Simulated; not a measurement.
# BGeP+ (doublet): one geometry, many settings

What do other methods and options give for BGeP+ (doublet) at this geometry, and how long do they take?

Method: the settings change from run to run; program: unnamed code, Gaussian basis.

32 further runs of the same task are left out: 3 for a known fault of the program, 12 that didn't finish, 17 set aside as unsound or not needed.

## Step 1: The system

The geometry is a PBE0/def2-TZVP stationary point (not a proven minimum) of the parent state, kept for this charge and spin. No spin-orbit coupling is included. The filled d shell of Ge may be among the frozen orbitals whatever the setting's name suggests; the logs give the count.

3 atoms, charge 1, spin multiplicity 2.

Atoms are counted from 1 here; the program's logs count them from 0.

Bond lengths: B1–Ge2 2.182 Å, B1–P3 1.788 Å, Ge2–P3 2.237 Å. Angles: Ge2–B1–P3 67.8°, B1–Ge2–P3 47.7°, B1–P3–Ge2 64.5°.

## Step 2: BCCD/cc-pVDZ

in.yaml reads:

```yaml
crystal:
  periodic: [false, false, false]
  atoms:
    - {symbol: B, position_ang: [0.000000, -1.356815, -0.905184]}
    - {symbol: Ge, position_ang: [0.000000, 0.055950, 0.757740]}
    - {symbol: P, position_ang: [0.000000, 0.342363, -1.461116]}
basis:
  gaussian: {orbitals: cc-pVDZ}
total_charge: 1
magnetization: {spin_polarized: false, initial_magnetization: 1}
hamiltonian: {xc: {name: PBE0}}
correlation: {method: bccd, electrons: outside_noble_gas}
```

Started as:

```bash
$ dft run in.yaml --threads 1 --pin off --events-out ev --progress --plain --max-ram 2393MiB
```

The log of the run, cut to the lines that bear on the results:

```text
Functional definition: PBE0
  name "PBE0"
  cite "Adamo & Barone, J. Chem. Phys. 110, 6158 (1999) doi:10.1063/1.478522"
  cite "Perdew, Burke & Ernzerhof, Phys. Rev. Lett. 77, 3865 (1996) doi:10.1103/PhysRevLett.77.3865"
  parent pbe
[...]
654 factors; integrals over basis functions are off by at most 7.8e-4 eV
[...]
mean field -66459.60803855 eV, -2442.3455474765 hartree, gradient 6.7e-6 eV, S^2 0.750000; 3 other end points of the search recorded, 0 dependent functions left out
unrestricted determinant -66406.47735454 eV, -2440.3930308524 hartree, S^2 1.3745
20 core orbitals not correlated: weight in the atoms' cores, before any rotation towards them, 0.999 or more for the frozen orbitals, at most 0.000 for the correlated occupied ones
reference -66405.58174824 eV, -2440.3601179280 hartree; 6, 5 occupied and 33, 34 virtual orbitals, 654 factors
second order -6.99398340 eV of doubles, -0.31511553 eV of singles
cycle   1  -7.10872696 eV  change    1.9e-1 eV  update   1.3e-1
[...]
cycle  17  -7.55569486 eV  change    4.4e-6 eV  update   1.3e-5
WARN: the results are in doubt because among natural orbitals full CI differs from the method by -0.089 eV
Total energy: -66413.13744311 eV, -2440.6377845928 hartree
In doubt: among natural orbitals full CI differs from the method by -0.089 eV
```

Wall time 6 s (1 thread of Arm Neoverse V2, shared host).

From the report: correlation -7.5557 eV; largest double amplitude 0.07. The program marks this result as in doubt; its last lines say why.

## Step 3: BCCD(T) on UHF/cc-pVDZ

in.yaml: that of step 2 with these lines changed.

```diff
@@ -9,4 +9,3 @@
 total_charge: 1
-magnetization: {spin_polarized: false, initial_magnetization: 1}
-hamiltonian: {xc: {name: PBE0}}
-correlation: {method: bccd, electrons: outside_noble_gas}
+magnetization: {spin_polarized: true, initial_magnetization: 1}
+correlation: {method: bccd_t, electrons: outside_noble_gas}
```

Launched as before.

The log of the run, cut to the lines that bear on the results:

```text
Functional definition: HF
  name "HF"
  cite "Fock, Z. Phys. 61, 126 (1930) doi:10.1007/BF01340294"
  parent pbe
[...]
654 factors; integrals over basis functions are off by at most 7.8e-4 eV
[...]
mean field -66406.47735454 eV, -2440.3930308525 hartree, gradient 3.2e-6 eV, S^2 1.374564; 17 other end points of the search recorded, 0 dependent functions left out
determinant -66406.47735454 eV, -2440.3930308525 hartree, with singles and doubles -66413.30157638 eV, -2440.6438163792 hartree
determinant -66405.75986656 eV, -2440.3666636553 hartree, with singles and doubles -66412.48915874 eV, -2440.6139605818 hartree
determinant -66405.65021811 eV, -2440.3626341494 hartree, with singles and doubles -66412.98437115 eV, -2440.6321593020 hartree
determinant -66405.41073145 eV, -2440.3538331767 hartree, with singles and doubles -66411.72362172 eV, -2440.5858276153 hartree
determinant -66405.34837088 eV, -2440.3515414682 hartree, with singles and doubles -66411.93474475 eV, -2440.5935862434 hartree
determinant -66405.23635882 eV, -2440.3474251006 hartree, with singles and doubles -66411.31310454 eV, -2440.5707413871 hartree
determinant -66406.47735454 eV, -2440.3930308525 hartree, with singles and doubles -66413.33706798 eV, -2440.6451206716 hartree
determinant -66405.65021811 eV, -2440.3626341494 hartree, with singles and doubles -66413.19196393 eV, -2440.6397881959 hartree
20 core orbitals not correlated: weight in the atoms' cores, before any rotation towards them, 1.000 or more for the frozen orbitals, at most 0.000 for the correlated occupied ones
reference -66406.47735454 eV, -2440.3930308525 hartree; 6, 5 occupied and 33, 34 virtual orbitals, 654 factors
second order -5.82324257 eV of doubles, -0.00000000 eV of singles
cycle   1  -6.82907936 eV  change    3.1e-2 eV  update   4.5e-2
[...]
cycle  20  -6.84149913 eV  change   -2.5e-6 eV  update   3.6e-6
perturbative correction -0.53539215 eV, -0.0196752985 hartree
Total energy: -66413.85424582 eV, -2440.6641266065 hartree
```

Wall time 26 s (1 thread of Arm Neoverse V2, shared host).

From the report: ⟨S²⟩ of the determinant 1.375 (pure doublet: 0.75); correlation -7.3769 eV; largest double amplitude 0.07. The determinant is far from a pure spin state, so its energy mixes those of several spin states (harmless only where they are near-degenerate, as at dissociation).

## Step 4: CCSDT(Q)/B on ROHF/STO-3G

in.yaml reads:

```yaml
crystal:
  periodic: [false, false, false]
  atoms:
    - {symbol: B, position_ang: [0.000000, -1.356815, -0.905184]}
    - {symbol: Ge, position_ang: [0.000000, 0.055950, 0.757740]}
    - {symbol: P, position_ang: [0.000000, 0.342363, -1.461116]}
basis:
  gaussian: {orbitals: STO-3G}
total_charge: 1
magnetization: {spin_polarized: false, initial_magnetization: 1}
correlation: {method: ccsdt_q_b, electrons: valence, diis_vectors: 2}
accuracy: high
```

Same command.

The log of the run, cut to the lines that bear on the results:

```text
Functional definition: HF
  name "HF"
  cite "Fock, Z. Phys. 61, 126 (1930) doi:10.1007/BF01340294"
  parent pbe
[...]
507 factors; integrals over basis functions are off by at most 4.0e-9 eV
[...]
mean field -65652.78634587 eV, -2412.6953971540 hartree, gradient 5.8e-8 eV, S^2 0.750000; 10 other end points of the search recorded, 0 dependent functions left out
[...]
determinant -65652.78634587 eV, -2412.6953971540 hartree, with singles and doubles -65657.24689605 eV, -2412.8593193495 hartree
determinant -65651.57127095 eV, -2412.6507439741 hartree, with singles and doubles -65655.46856933 eV, -2412.7939670481 hartree
determinant -65650.79274352 eV, -2412.6221336187 hartree, with singles and doubles -65655.69331648 eV, -2412.8022263532 hartree
determinant -65649.31000952 eV, -2412.5676441493 hartree, with singles and doubles -65652.36648932 eV, -2412.6799677102 hartree
unrestricted determinant -65653.39155743 eV, -2412.7176382686 hartree, S^2 1.6986
15 core orbitals not correlated: weight in the atoms' cores, before any rotation towards them, 1.000 or more for the frozen orbitals, at most 0.000 for the correlated occupied ones
reference -65652.78634587 eV, -2412.6953971540 hartree; 11, 10 occupied and 6, 7 virtual orbitals, 507 factors
second order -3.94843687 eV of doubles, -0.05477408 eV of singles
cycle   1  -3.94485427 eV  change    6.1e-2 eV  update   1.6e-1
[...]
cycle 172  -4.85588320 eV  change  -4.4e-11 eV  update   1.6e-9
perturbative correction -0.03254794 eV, -0.0011961148 hartree
Total energy: -65657.67477701 eV, -2412.8750436848 hartree
```

Run time: 24 s. Hardware: 1 thread of Arm Neoverse V2, shared host; peak memory 0.44 GiB.

From the report: correlation -4.8884 eV; T1 0.051; largest double amplitude 0.15.

## Step 5: All runs side by side

 † marks a result that the program doubts.

| level | correlated | functions | energy (eV) | time |
| --- | --- | --- | --- | --- |
| BCCD/cc-pVDZ (on PBE0 orbitals) † | outside noble gas | 59 | -66413.1374 | 6 s |
| BCCD(T) on UHF/cc-pVDZ | outside noble gas | 59 | -66413.8542 | 26 s |
| CCSDT(Q)/B on ROHF/STO-3G | valence | 32 | -65657.6748 | 24 s |

## Step 6: Results

| quantity | value |
| --- | --- |
| runs | 3 |
| quickest | BCCD/cc-pVDZ (on PBE0 orbitals) †, 6 s |
| slowest | BCCD(T) on UHF/cc-pVDZ, 26 s |

In words: Total energies in different bases, with other cores or another treatment of relativity can't be set against each other. BCCD(T) on UHF/cc-pVDZ took 4 times as long as BCCD/cc-pVDZ (on PBE0 orbitals) †; the jobs differ in more than the method.
